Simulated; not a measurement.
# LuBW3: one candidate of a structure search

The task: take a trial cell of LuBW3 to zero force and stress.

Program: an electronic-structure code. Level of theory: DFT PBE, scalar-relativistic, plane waves, PAW. These are calculated values, not measurements.

2 further runs of the same task are left out: 1 that didn't finish, 1 set aside as unsound or not needed.

## 1. The system as given

The structure is trigonal, space group R3m (No. 160). The conventional cell has a = 5.799 Å, b = 5.799 Å, c = 7.182 Å, α = 90.00°, β = 90.00°, γ = 120.00°. Around Lu (site symmetry 3m) lie 9 W at 2.63 to 2.92 Å. Around B (site symmetry 3m) lie 6 W at 1.92 to 2.22 Å. W (site symmetry m) is surrounded by 2 B at 1.92 to 2.22 Å.

Coordinates:

```xyz
5
Lattice="2.8994 1.6740 2.3940 -2.8994 1.6740 2.3940 0.0000 -3.3480 2.3940" Properties=species:S:1:pos:R:3 pbc="T T T"
Lu    0.0000    0.0000    0.3262
B     0.0000    0.0000    3.9559
W    -1.4758   -0.8521    3.0614
W     0.0000    1.7042    3.0614
W     1.4758   -0.8521    3.0614
```

A structure generator made this guess: species swapped into a database cell of LaWN3 (R3m, No. 160), with Lu on the La sites, B on the W sites and W on the N sites. The dimensions are guesses.

## 2. The guess as it stands, on a coarse mesh

The input, input.yaml:

```yaml
crystal:
  lattice:
    - [2.89943938, 1.67399211, 2.39397643]
    - [-2.89943938, 1.67399211, 2.39397643]
    - [0.0, -3.34798421, 2.39397643]
  atoms:
    - { symbol: Lu, position: [0.045418, 0.045418, 0.045418] }
    - { symbol: B, position: [0.55081397, 0.55081397, 0.55081397] }
    - { symbol: W, position: [0.086918, 0.59592998, 0.59592998] }
    - { symbol: W, position: [0.59592998, 0.59592998, 0.086918] }
    - { symbol: W, position: [0.59592998, 0.086918, 0.59592998] }
basis:
  ecutwfc: 420
kpoints:
  mp_grid: { grid: [6, 6, 6] }
hamiltonian:
  xc: pbe
scf:
  occupations: { method: gaussian, width: 0.1 }
  lower_state_search: "off"
output:
  forces: true
  stress: true
  eigenvalues: true
```

Command:

```console
> dft run input.yaml --threads 1 --pin off --max-ram 2560MiB --backend cpu --events-out ev --progress --plain --runs-dir out
```

Log, shortened:

```text
[...]
SCF converged after 8 iterations
Free energy (F): -46038.214338 eV
[...]
E sigma→0 (E₀):  -46038.206995 eV
Entropy (-TS):   -0.014686 eV (-2.937 meV/atom)
Fermi energy:    21.865514 eV
[...]
--- Forces (eV/Å), atoms counted from 1 ---
  atom   1  Lu    -0.00000000     0.00000000     5.63341134
  atom   2  B      0.00000000     0.00000000     5.78431493
  atom   3  W     -1.48837275    -0.85931241    -3.80591449
  atom   4  W     -0.00000000     1.71862482    -3.80591449
  atom   5  W      1.48837275    -0.85931241    -3.80591449
[...]
--- Stress (GPa, compression-positive) ---
       52.318704      -0.000000      -0.000000
       -0.000000      52.318704      -0.000000
       -0.000000      -0.000000      44.592573
  P = ⅓ Tr σ = 49.7433 GPa (497.433 kbar)
--- Band table (eV; the first three rows and the last of 32) ---
[...]
```

Wall time 11 s (1 thread of Arm Neoverse V2, shared host); peak memory 0.35 GiB.

The probe gives pressure 49.7 GPa, largest force 5.78 eV/Å, gap on this mesh none (metal). A guess like this is first relaxed loosely on the coarse mesh.

(Continued in part 2 of 3.)
